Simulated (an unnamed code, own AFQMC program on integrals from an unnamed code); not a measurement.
**The rhodium atom (quartet): quantum Monte Carlo beside coupled cluster, def2-TZVP**

How near does AFQMC come to the top of the ladder for the rhodium atom (quartet)?

Method: def2-TZVP, frozen cores; program: unnamed code, Gaussian basis, and an in-house AFQMC program on its integrals; all values are calculated.

To be run: PBE (unrestricted); CCSD(T) on UHF; r2SCAN (unrestricted); PBE0 (unrestricted); B3LYP (unrestricted); CCSDT(Q) on UHF; wB97M-V (unrestricted); B2PLYP (unrestricted); Phaseless AFQMC, CISD trial on UHF; Phaseless AFQMC, single-determinant trial on UHF; Free-projection AFQMC, CISD trial on UHF.

## Step 1: The atom

A free atom, in its lowest state of this spin that the program finds. No spin-orbit coupling is included. Elements past krypton take def2 core potentials.

1 atom, charge 0, spin multiplicity 4.

## Step 2: PBE (unrestricted)

in.yaml reads:

```yaml
crystal:
  periodic: [false, false, false]
  atoms:
    - {symbol: Rh, position_ang: [0.000000, 0.000000, 0.000000]}
basis:
  gaussian: {orbitals: def2-TZVP}
magnetization: {spin_polarized: true, initial_magnetization: 3}
hamiltonian: {xc: {name: PBE}}
output: {orbitals: {seedname: orbitals}}
```

Run with:

```
$ dft run in.yaml --threads 1 --pin off --events-out ev --progress --plain --max-ram 5120MiB --backend cpu
```

Standard output:

```text
Functional definition: PBE
  name "PBE"
  cite "Perdew, Burke & Ernzerhof, Phys. Rev. Lett. 77, 3865 (1996) doi:10.1103/PhysRevLett.77.3865"
  parent pbe
  parameter kappa = 0.804
  parameter beta = 0.06672455060314922
  exchange = pbe_x(kappa = kappa, mu = beta*pi^2/3)
  correlation = pbe_c(beta = beta)
345 factors; their error is unknown
mean field evaluation 1: about -3003.9093 eV, gradient 2.5e1 eV
mean field evaluation 2: about -2990.2837 eV, gradient 6.4e1 eV
mean field evaluation 4: about -3006.1497 eV, gradient 8.7e0 eV
mean field evaluation 8: about -3006.9090 eV, gradient 3.5e-1 eV
mean field evaluation 16: about -3006.9078 eV, gradient 1.6e-4 eV
mean field evaluation 32: about -3006.6569 eV, gradient 1.6e-3 eV
mean field evaluation 64: about -3006.9078 eV, gradient 1.2e-2 eV
mean field evaluation 96: about -3006.9077 eV, gradient 5.4e-2 eV
mean field evaluation 128: about -3006.8812 eV, gradient 7.4e-1 eV
mean field evaluation 160: about -3006.9078 eV, gradient 8.1e-6 eV
mean field evaluation 192: about -3005.1779 eV, gradient 3.9e0 eV
mean field evaluation 224: about -3006.9078 eV, gradient 2.5e-3 eV
mean field -3006.90779425 eV, -110.5018232832 hartree, gradient 9.8e-6 eV, S^2 3.750378; 18 other end points of the search recorded, 0 dependent functions left out
reference -3006.90782961 eV, -110.5018245828 hartree; 10, 7 occupied and 30, 33 virtual orbitals, 345 factors
Total energy: -3006.90782961 eV, -110.5018245828 hartree
```

Wall time 6 s (1 thread of AMD EPYC 7R13 (Zen 3), shared host); peak memory 1.6 GiB.

From the report: ⟨S²⟩ of the determinant 3.750 (pure quartet: 3.75).

## Step 3: CCSD(T) on UHF

Edit in.yaml of step 2 so:

```diff
@@ -7,3 +7,2 @@
 magnetization: {spin_polarized: true, initial_magnetization: 3}
-hamiltonian: {xc: {name: PBE}}
-output: {orbitals: {seedname: orbitals}}
+correlation: {method: ccsd_t, electrons: outside_noble_gas, hamiltonian_folder: ham}
```

Run with:

```
$ dft run in.yaml --threads 1 --pin off --events-out ev --progress --plain --max-ram 15360MiB --backend cuda --devices 0, --max-vram 18GiB
```

Standard output:

```text
Functional definition: HF
  name "HF"
  cite "Fock, Z. Phys. 61, 126 (1930) doi:10.1007/BF01340294"
  parent pbe
  exchange = exact_x
  correlation = 0
261 factors; integrals over basis functions are off by at most 2.5e-4 eV
mean field evaluation 1: about -2984.8585 eV, gradient 1.8e1 eV
mean field evaluation 2: about -2984.8601 eV, gradient 1.8e1 eV
mean field evaluation 4: about -2985.9212 eV, gradient 1.5e0 eV
mean field evaluation 8: about -2985.9485 eV, gradient 2.4e-4 eV
mean field evaluation 16: about -2986.2490 eV, gradient 1.9e0 eV
mean field evaluation 32: about -2985.0478 eV, gradient 1.8e1 eV
mean field evaluation 64: about -2985.9380 eV, gradient 6.1e-1 eV
mean field evaluation 96: about -2984.9432 eV, gradient 7.7e-6 eV
mean field evaluation 128: about -2984.7441 eV, gradient 3.9e0 eV
mean field evaluation 160: about -2985.5434 eV, gradient 5.8e0 eV
mean field evaluation 192: about -2986.2540 eV, gradient 6.0e-1 eV
mean field evaluation 224: about -2986.2644 eV, gradient 7.2e-4 eV
mean field evaluation 256: about -2984.9174 eV, gradient 4.8e-1 eV
mean field evaluation 288: about -2985.9485 eV, gradient 2.1e-3 eV
mean field evaluation 320: about -2985.9669 eV, gradient 1.2e0 eV
mean field evaluation 352: about -2986.2640 eV, gradient 2.5e-1 eV
mean field evaluation 384: about -2985.1286 eV, gradient 2.0e0 eV
mean field evaluation 416: about -2983.2345 eV, gradient 6.4e-3 eV
mean field evaluation 448: about -2982.9214 eV, gradient 3.6e-1 eV
mean field evaluation 480: about -2983.2279 eV, gradient 3.8e-2 eV
mean field evaluation 512: about -2982.8314 eV, gradient 2.9e-1 eV
mean field evaluation 544: about -2983.2260 eV, gradient 3.5e-2 eV
mean field evaluation 576: about -2983.2321 eV, gradient 2.7e-2 eV
mean field evaluation 608: about -2983.2238 eV, gradient 5.3e-2 eV
mean field evaluation 640: about -2983.2324 eV, gradient 4.0e-2 eV
mean field evaluation 672: about -2983.1656 eV, gradient 1.8e0 eV
mean field evaluation 704: about -2983.2253 eV, gradient 2.7e-2 eV
mean field evaluation 736: about -2983.2344 eV, gradient 1.1e-2 eV
mean field evaluation 768: about -2983.2340 eV, gradient 6.3e-2 eV
mean field evaluation 800: about -2983.2273 eV, gradient 2.6e-1 eV
mean field evaluation 832: about -2983.2204 eV, gradient 1.3e-1 eV
mean field evaluation 864: about -2986.2627 eV, gradient 3.0e-2 eV
mean field evaluation 896: about -2984.9432 eV, gradient 7.7e-6 eV
mean field -2986.26442240 eV, -109.7431933606 hartree, gradient 6.0e-6 eV, S^2 3.752442; 18 other end points of the search recorded, 0 dependent functions left out
determinant -2986.26442240 eV, -109.7431933606 hartree, with singles and doubles -2991.19976985 eV, -109.9245640339 hartree
determinant -2985.94853912 eV, -109.7315848639 hartree, with singles and doubles -2990.98939339 eV, -109.9168328417 hartree
determinant -2984.94318608 eV, -109.6946388212 hartree, with singles and doubles -2989.88079867 eV, -109.8760927372 hartree
determinant -2983.23450848 eV, -109.6318460775 hartree, with singles and doubles -2987.86553209 eV, -109.8020330564 hartree
determinant -2983.22382703 eV, -109.6314535416 hartree, with singles and doubles -2987.85886453 eV, -109.8017880279 hartree
determinant -2983.19310362 eV, -109.6303244772 hartree, with singles and doubles -2987.84087614 eV, -109.8011269669 hartree
determinant -2983.06556763 eV, -109.6256376161 hartree, with singles and doubles -2987.78295391 eV, -109.7989983643 hartree
determinant -2982.82652309 eV, -109.6168528910 hartree, with singles and doubles -2987.57731601 eV, -109.7914413108 hartree
determinant -2986.26442240 eV, -109.7431933606 hartree, with singles and doubles -2991.20001741 eV, -109.9245731316 hartree
determinant -2985.94853912 eV, -109.7315848639 hartree, with singles and doubles -2990.99500434 eV, -109.9170390403 hartree
4 core orbitals not correlated: weight in the atoms' cores, before any rotation towards them, 1.000 or more for the frozen orbitals, at most 0.000 for the correlated occupied ones
reference -2986.26442240 eV, -109.7431933606 hartree; 6, 3 occupied and 30, 33 virtual orbitals, 261 factors
second order -4.87886709 eV of doubles, -0.00000000 eV of singles
cycle   1  -4.93559928 eV  change   -4.3e-6 eV  update   1.8e-6
perturbative correction -0.10039495 eV, -0.0036894462 hartree
Total energy: -2991.30041663 eV, -109.9282627350 hartree
```

Wall time 6 s (1 × NVIDIA H100 80GB HBM3 with 1 thread of AMD EPYC 7R13 (Zen 3), shared host); peak host memory 1.6 GiB.

From the report: ⟨S²⟩ of the determinant 3.752 (pure quartet: 3.75); correlation -5.0360 eV; T1 0.012; largest double amplitude 0.02.

This run also writes the integrals to the folder ham.

## Step 4: r2SCAN (unrestricted)

Edit in.yaml of step 3 so:

```diff
@@ -7,2 +7,2 @@
 magnetization: {spin_polarized: true, initial_magnetization: 3}
-correlation: {method: ccsd_t, electrons: outside_noble_gas, hamiltonian_folder: ham}
+hamiltonian: {xc: {name: r2SCAN}}
```

Run with:

```
$ dft run in.yaml --threads 1 --pin off --events-out ev --progress --plain --max-ram 5120MiB --backend cpu
```

Standard output:

```text
Functional definition: r2SCAN
  name "r2SCAN"
  cite "Furness, Kaplan, Ning, Perdew & Sun, J. Phys. Chem. Lett. 11, 8208 (2020) doi:10.1021/acs.jpclett.0c02405"
  cite "Furness, Kaplan, Ning, Perdew & Sun, J. Phys. Chem. Lett. 11, 9248 (2020) doi:10.1021/acs.jpclett.0c03077"
  parent r2scan
  parameter k0 = 0.174
  parameter k1 = 0.065
  parameter a1 = 4.9479
  exchange = r2scan_x(k0 = k0, k1 = k1, a1 = a1)
  correlation = r2scan_c
345 factors; their error is unknown
mean field evaluation 1: about -3004.1650 eV, gradient 2.6e1 eV
mean field evaluation 2: about -2993.6530 eV, gradient 5.9e1 eV
mean field evaluation 4: about -3007.4689 eV, gradient 1.9e0 eV
mean field evaluation 8: about -3007.5075 eV, gradient 4.1e-2 eV
mean field evaluation 16: about -3007.5076 eV, gradient 1.3e-5 eV
mean field evaluation 32: about -3007.1190 eV, gradient 8.7e-4 eV
mean field evaluation 64: about -3007.2865 eV, gradient 2.1e0 eV
mean field -3007.50755142 eV, -110.5238639529 hartree, gradient 7.2e-6 eV, S^2 3.751055; 9 other end points of the search recorded, 0 dependent functions left out
reference -3007.50757036 eV, -110.5238646490 hartree; 10, 7 occupied and 30, 33 virtual orbitals, 345 factors
Total energy: -3007.50757036 eV, -110.5238646490 hartree
```

Wall time 4.5 s (1 thread of AMD EPYC 7R13 (Zen 3), shared host); peak memory 1.6 GiB.

From the report: ⟨S²⟩ of the determinant 3.751 (pure quartet: 3.75).

## Step 5: PBE0 (unrestricted)

Edit in.yaml of step 4 so:

```diff
@@ -7,2 +7,3 @@
 magnetization: {spin_polarized: true, initial_magnetization: 3}
-hamiltonian: {xc: {name: r2SCAN}}
+hamiltonian: {xc: {name: PBE0}}
+output: {orbitals: {seedname: orbitals}}
```

The command is unchanged.

Standard output:

```text
Functional definition: PBE0
  name "PBE0"
  cite "Adamo & Barone, J. Chem. Phys. 110, 6158 (1999) doi:10.1063/1.478522"
  cite "Perdew, Burke & Ernzerhof, Phys. Rev. Lett. 77, 3865 (1996) doi:10.1103/PhysRevLett.77.3865"
  parent pbe
  parameter a = 0.25
  parameter kappa = 0.804
  parameter beta = 0.06672455060314922
  exchange = (1 - a)*pbe_x(kappa = kappa, mu = beta*pi^2/3) + a*exact_x
  correlation = pbe_c(beta = beta)
381 factors; their error is unknown
mean field evaluation 1: about -3004.2369 eV, gradient 2.3e1 eV
mean field evaluation 2: about -3002.9066 eV, gradient 3.2e1 eV
mean field evaluation 4: about -3006.1266 eV, gradient 9.1e-1 eV
mean field evaluation 8: about -3006.2562 eV, gradient 1.7e-1 eV
mean field evaluation 16: about -3006.2879 eV, gradient 9.5e-6 eV
mean field -3006.28792430 eV, -110.4790434828 hartree, gradient 1.4e-5 eV, S^2 3.750689; 2 other end points of the search recorded, 0 dependent functions left out
reference -3006.28795064 eV, -110.4790444509 hartree; 10, 7 occupied and 30, 33 virtual orbitals, 381 factors
Total energy: -3006.28795064 eV, -110.4790444509 hartree
```

Run time: 0.7 s. Hardware: 1 thread of AMD EPYC 7R13 (Zen 3), shared host; peak memory 1.6 GiB.

From the report: ⟨S²⟩ of the determinant 3.751 (pure quartet: 3.75).

## Step 6: B3LYP (unrestricted)

Edit in.yaml of step 5 so:

```diff
@@ -7,3 +7,2 @@
 magnetization: {spin_polarized: true, initial_magnetization: 3}
-hamiltonian: {xc: {name: PBE0}}
-output: {orbitals: {seedname: orbitals}}
+hamiltonian: {xc: {name: B3LYP}}
```

The command is unchanged.

Standard output:

```text
Functional definition: B3LYP
  name "B3LYP"
  cite "Stephens, Devlin, Chabalowski & Frisch, J. Phys. Chem. 98, 11623 (1994) doi:10.1021/j100096a001"
  cite "Becke, Phys. Rev. A 38, 3098 (1988) doi:10.1103/PhysRevA.38.3098"
  cite "Lee, Yang & Parr, Phys. Rev. B 37, 785 (1988) doi:10.1103/PhysRevB.37.785"
  cite "Vosko, Wilk & Nusair, Can. J. Phys. 58, 1200 (1980) doi:10.1139/p80-159"
  parameter a0 = 0.2
  parameter ax = 0.72
  parameter ac = 0.81
  exchange = (1 - a0 - ax)*slater_x + ax*b88_x + a0*exact_x
  correlation = (1 - ac)*vwn_rpa_c + ac*lyp_c
353 factors; their error is unknown
mean field evaluation 1: about -3005.5537 eV, gradient 2.3e1 eV
mean field evaluation 2: about -2996.4288 eV, gradient 5.2e1 eV
mean field evaluation 4: about -3007.5689 eV, gradient 1.0e0 eV
mean field evaluation 8: about -3007.6967 eV, gradient 8.5e-2 eV
mean field evaluation 16: about -3007.7219 eV, gradient 1.0e-5 eV
mean field -3007.72191049 eV, -110.5317415035 hartree, gradient 1.2e-5 eV, S^2 3.750668; 4 other end points of the search recorded, 0 dependent functions left out
reference -3007.72206627 eV, -110.5317472280 hartree; 10, 7 occupied and 30, 33 virtual orbitals, 353 factors
Total energy: -3007.72206627 eV, -110.5317472280 hartree
```

Wall time 0.9 s (1 thread of AMD EPYC 7R13 (Zen 3), shared host); peak memory 1.6 GiB.

From the report: ⟨S²⟩ of the determinant 3.751 (pure quartet: 3.75).

## Step 7: CCSDT(Q) on UHF

Edit in.yaml of step 6 so:

```diff
@@ -7,2 +7,2 @@
 magnetization: {spin_polarized: true, initial_magnetization: 3}
-hamiltonian: {xc: {name: B3LYP}}
+correlation: {method: ccsdt_q, electrons: outside_noble_gas}
```

Run with:

```
$ dft run in.yaml --threads 1 --pin off --events-out ev --progress --plain --max-ram 15360MiB --backend cuda --devices 0, --max-vram 18GiB
```

Standard output:

```text
Functional definition: HF
  name "HF"
  cite "Fock, Z. Phys. 61, 126 (1930) doi:10.1007/BF01340294"
  parent pbe
  exchange = exact_x
  correlation = 0
368 factors; integrals over basis functions are off by at most 3.0e-8 eV
mean field evaluation 1: about -2984.8581 eV, gradient 1.8e1 eV
mean field evaluation 2: about -2984.8582 eV, gradient 1.8e1 eV
mean field evaluation 4: about -2985.9229 eV, gradient 1.6e0 eV
mean field evaluation 8: about -2985.9485 eV, gradient 2.5e-4 eV
mean field evaluation 16: about -2986.2642 eV, gradient 5.1e-2 eV
mean field evaluation 32: about -2985.4029 eV, gradient 1.5e0 eV
mean field evaluation 64: about -2986.2625 eV, gradient 3.1e-1 eV
mean field evaluation 96: about -2984.9430 eV, gradient 1.0e-1 eV
mean field evaluation 128: about -2984.9432 eV, gradient 5.4e-3 eV
mean field evaluation 160: about -2986.2644 eV, gradient 3.5e-2 eV
mean field evaluation 192: about -2984.9371 eV, gradient 3.6e-1 eV
mean field evaluation 224: about -2985.0118 eV, gradient 1.6e1 eV
mean field evaluation 256: about -2984.9432 eV, gradient 7.3e-3 eV
mean field evaluation 288: about -2986.2644 eV, gradient 2.6e-2 eV
mean field evaluation 320: about -2986.1423 eV, gradient 7.0e-1 eV
mean field evaluation 352: about -2985.4360 eV, gradient 1.5e0 eV
mean field evaluation 384: about -2983.2363 eV, gradient 3.8e-1 eV
mean field evaluation 416: about -2983.2239 eV, gradient 3.3e-3 eV
mean field evaluation 448: about -2982.7696 eV, gradient 2.6e0 eV
mean field evaluation 480: about -2982.8260 eV, gradient 1.2e-1 eV
mean field evaluation 512: about -2983.2624 eV, gradient 3.3e-1 eV
mean field evaluation 544: about -2982.7740 eV, gradient 3.0e0 eV
mean field evaluation 576: about -2983.1949 eV, gradient 3.7e-1 eV
mean field evaluation 608: about -2983.1969 eV, gradient 7.5e-1 eV
mean field evaluation 640: about -2983.1941 eV, gradient 3.6e-2 eV
mean field evaluation 672: about -2983.2239 eV, gradient 4.8e-3 eV
mean field evaluation 704: about -2983.1302 eV, gradient 9.4e-1 eV
mean field evaluation 736: about -2982.7035 eV, gradient 1.2e0 eV
mean field evaluation 768: about -2983.0225 eV, gradient 1.3e0 eV
mean field evaluation 800: about -2986.2644 eV, gradient 2.7e-4 eV
mean field evaluation 832: about -2985.5875 eV, gradient 1.1e1 eV
mean field evaluation 864: about -2986.2246 eV, gradient 5.0e-1 eV
mean field evaluation 896: about -2984.9187 eV, gradient 4.5e-1 eV
mean field evaluation 928: about -2984.5961 eV, gradient 1.1e0 eV
mean field evaluation 960: about -2985.3066 eV, gradient 1.2e0 eV
mean field evaluation 992: about -2983.9142 eV, gradient 1.2e0 eV
mean field evaluation 1024: about -2983.2238 eV, gradient 1.1e-2 eV
mean field evaluation 1056: about -2983.2110 eV, gradient 3.4e-1 eV
mean field evaluation 1088: about -2983.1969 eV, gradient 3.7e-1 eV
mean field evaluation 1120: about -2982.9868 eV, gradient 1.8e1 eV
mean field -2986.26442289 eV, -109.7431933785 hartree, gradient 2.3e-6 eV, S^2 3.752442; 22 other end points of the search recorded, 0 dependent functions left out
determinant -2986.26442289 eV, -109.7431933785 hartree, with singles and doubles -2991.19977302 eV, -109.9245641506 hartree
determinant -2985.94853962 eV, -109.7315848825 hartree, with singles and doubles -2990.98939667 eV, -109.9168329620 hartree
determinant -2984.97984832 eV, -109.6959861336 hartree, with singles and doubles -2990.19519410 eV, -109.8876465560 hartree
determinant -2984.94318585 eV, -109.6946388129 hartree, with singles and doubles -2989.88080029 eV, -109.8760927966 hartree
determinant -2984.60074806 eV, -109.6820544560 hartree, with singles and doubles -2989.66736109 eV, -109.8682490507 hartree
determinant -2983.59308656 eV, -109.6450235791 hartree, with singles and doubles -2988.84609481 eV, -109.8380680717 hartree
determinant -2983.23451029 eV, -109.6318461441 hartree, with singles and doubles -2987.86554082 eV, -109.8020333772 hartree
determinant -2983.22383078 eV, -109.6314536793 hartree, with singles and doubles -2987.85873215 eV, -109.8017831632 hartree
determinant -2983.19310541 eV, -109.6303245428 hartree, with singles and doubles -2987.84073917 eV, -109.8011219333 hartree
determinant -2983.06556949 eV, -109.6256376842 hartree, with singles and doubles -2987.78296347 eV, -109.7989987154 hartree
determinant -2982.82652487 eV, -109.6168529565 hartree, with singles and doubles -2987.57732518 eV, -109.7914416476 hartree
determinant -2986.26442289 eV, -109.7431933785 hartree, with singles and doubles -2991.20002064 eV, -109.9245732504 hartree
determinant -2985.94853962 eV, -109.7315848825 hartree, with singles and doubles -2990.99500767 eV, -109.9170391626 hartree
4 core orbitals not correlated: weight in the atoms' cores, before any rotation towards them, 1.000 or more for the frozen orbitals, at most 0.000 for the correlated occupied ones
reference -2986.26442289 eV, -109.7431933785 hartree; 6, 3 occupied and 30, 33 virtual orbitals, 368 factors
second order -4.87887555 eV of doubles, -0.00000000 eV of singles
cycle   1  -4.85963536 eV  change    1.9e-2 eV  update   5.0e-2
cycle   2  -4.98439984 eV  change   -1.2e-1 eV  update   2.5e-2
cycle   3  -5.04901434 eV  change   -6.5e-2 eV  update   1.3e-2
cycle   4  -5.04297621 eV  change    6.0e-3 eV  update   3.5e-3
cycle   5  -5.04001756 eV  change    3.0e-3 eV  update   1.6e-3
cycle   6  -5.04144543 eV  change   -1.4e-3 eV  update   6.6e-4
cycle   7  -5.04266438 eV  change   -1.2e-3 eV  update   3.0e-4
cycle   8  -5.04246465 eV  change    2.0e-4 eV  update   1.1e-4
cycle   9  -5.04240211 eV  change    6.3e-5 eV  update   4.8e-5
cycle  10  -5.04242695 eV  change   -2.5e-5 eV  update   2.9e-5
cycle  11  -5.04243886 eV  change   -1.2e-5 eV  update   2.0e-5
cycle  12  -5.04243877 eV  change    9.8e-8 eV  update   1.5e-5
cycle  13  -5.04244033 eV  change   -1.6e-6 eV  update   1.3e-5
cycle  14  -5.04244083 eV  change   -5.0e-7 eV  update   9.9e-6
cycle  15  -5.04244112 eV  change   -3.0e-7 eV  update   8.3e-6
cycle  16  -5.04244128 eV  change   -1.5e-7 eV  update   6.4e-6
cycle  17  -5.04244146 eV  change   -1.9e-7 eV  update   4.9e-6
cycle  18  -5.04244148 eV  change   -1.9e-8 eV  update   2.6e-6
cycle  19  -5.04244147 eV  change    1.5e-8 eV  update   7.6e-7
perturbative correction -0.00562572 eV, -0.0002067415 hartree
Total energy: -2991.31249008 eV, -109.9287064261 hartree
```

It took 8.5 s on 1 × NVIDIA H100 80GB HBM3 with 1 thread of AMD EPYC 7R13 (Zen 3), shared host; peak host memory 1.6 GiB.

From the report: ⟨S²⟩ of the determinant 3.752 (pure quartet: 3.75); correlation -5.0481 eV; T1 0.012; largest double amplitude 0.02.

## Step 8: wB97M-V (unrestricted)

Edit in.yaml of step 7 so:

```diff
@@ -7,2 +7,3 @@
 magnetization: {spin_polarized: true, initial_magnetization: 3}
-correlation: {method: ccsdt_q, electrons: outside_noble_gas}
+hamiltonian: {xc: {name: wB97M-V}}
+output: {orbitals: {seedname: orbitals}}
```

Run with:

```
$ dft run in.yaml --threads 1 --pin off --events-out ev --progress --plain --max-ram 5120MiB --backend cpu
```

Standard output:

```text
Functional definition: wB97M-V
  name "wB97M-V"
  cite "Mardirossian & Head-Gordon, J. Chem. Phys. 144, 214110 (2016) doi:10.1063/1.4952647"
  cite "Becke, J. Chem. Phys. 107, 8554 (1997) doi:10.1063/1.475007"
  cite "Vydrov & Van Voorhis, J. Chem. Phys. 133, 244103 (2010) doi:10.1063/1.3521275"
  # Of w^i u^j: cxij and so on, Table III.
  parameter omega = 0.3/bohr
  parameter cx = 0.15
  parameter cx01 = 1.007
  parameter cx10 = 0.259
  parameter css00 = 0.443
  parameter css04 = -1.437
  parameter css10 = -4.535
  parameter css20 = -3.390
  parameter css43 = 4.278
  parameter cos00 = 1.000
  parameter cos10 = 1.358
  parameter cos20 = 2.924
  parameter cos21 = -8.812
  parameter cos60 = -1.390
  parameter cos61 = 9.142
  parameter b = 6.0
  parameter c = 0.01
  gx(w, u) = 1 - cx + cx01*u + cx10*w
  gss(w, u) = css00 + css04*u^4 + css10*w + css20*w^2 + css43*w^4*u^3
  gos(w, u) = cos00 + cos10*w + (cos20 + cos21*u)*w^2 + (cos60 + cos61*u)*w^6
  exchange = spin_sum(e_x_unif_sr(omega)*gx(b97_w, b97_u_x)) + cx*exact_x_sr(omega) + exact_x_lr(omega)
  correlation = spin_sum(e_c_pw_mod_same_spin*gss(b97_w, b97_u_same))
      + integral(e_c_pw_mod_opposite_spin*gos(b97_w_opposite, b97_u_opposite)) + vv10(b, c)
348 factors; their error is unknown
70 factors; integrals over basis functions are off by at most 5.2e-5 eV
mean field evaluation 1: about -3002.4988 eV, gradient 2.2e1 eV
mean field evaluation 2: about -3002.6874 eV, gradient 2.2e1 eV
mean field evaluation 4: about -3004.0535 eV, gradient 5.0e-1 eV
mean field evaluation 8: about -3004.1165 eV, gradient 9.5e-2 eV
mean field evaluation 16: about -3004.1358 eV, gradient 2.6e-4 eV
mean field evaluation 32: about -3004.1358 eV, gradient 3.3e-5 eV
mean field -3004.13580367 eV, -110.3999545084 hartree, gradient 3.3e-5 eV, S^2 3.751663; 4 other end points of the search recorded, 0 dependent functions left out
reference -3004.13583491 eV, -110.3999556564 hartree; 10, 7 occupied and 30, 33 virtual orbitals, 348 factors
Total energy: -3004.13583491 eV, -110.3999556564 hartree
```

Wall time 5.5 s (1 thread of AMD EPYC 7R13 (Zen 3), shared host); peak memory 1.6 GiB.

From the report: ⟨S²⟩ of the determinant 3.752 (pure quartet: 3.75).

(Continued in part 2 of 2.)
